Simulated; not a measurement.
CoMo: the effect of functional

The system is CoMo.

```
CELL_PARAMETERS angstrom
2.74778 0.00000 0.00000
-1.37389 2.37965 0.00000
0.00000 0.00000 4.26567
ATOMIC_POSITIONS crystal
Mo 0.33333 0.66667 0.00000
Co 0.66667 0.33333 0.50000
```

The cell comes from a database or a generator and needn't be the stable form of this composition.

The cell isn't the ideal one: volume scaled by 1.06.

Alike in all runs:

| Quantity | Value |
| --- | --- |
| Program | unnamed code |
| Task | single point |
| Potentials or basis | all-electron LAPW, scalar-relativistic |
| Cutoff | 265 eV (chosen from the basis error) |
| Basis error allowed | 0.001 eV/atom |
| k mesh | 11 × 11 × 7 |
| Occupations | fermi-dirac, width 0.05 eV |
| Spin | collinear spin, ferromagnetic start |
| Starting moments | [1.0, 2.0] μB |

```tsv
functional	pressure (GPa)	moment (μB)
LDA	?	?
PBEsol	-18.7	0.60
r2SCAN	-10.9	1.31
```

Question: What does the run with functional LDA give?

Answer: Pressure -24.2 GPa; moment 0.51 μB.

Caveats: the starting moments weren't kept (some runs).

Wall-clock times with 2 atoms in the input: PBEsol single point, 31 s; LDA single point, 32 s; r2SCAN single point, 2.8 min. They ran on 2 threads of Arm Neoverse V2. This isn't a like-for-like benchmark. The hosts were shared with other jobs. The program was a development build.
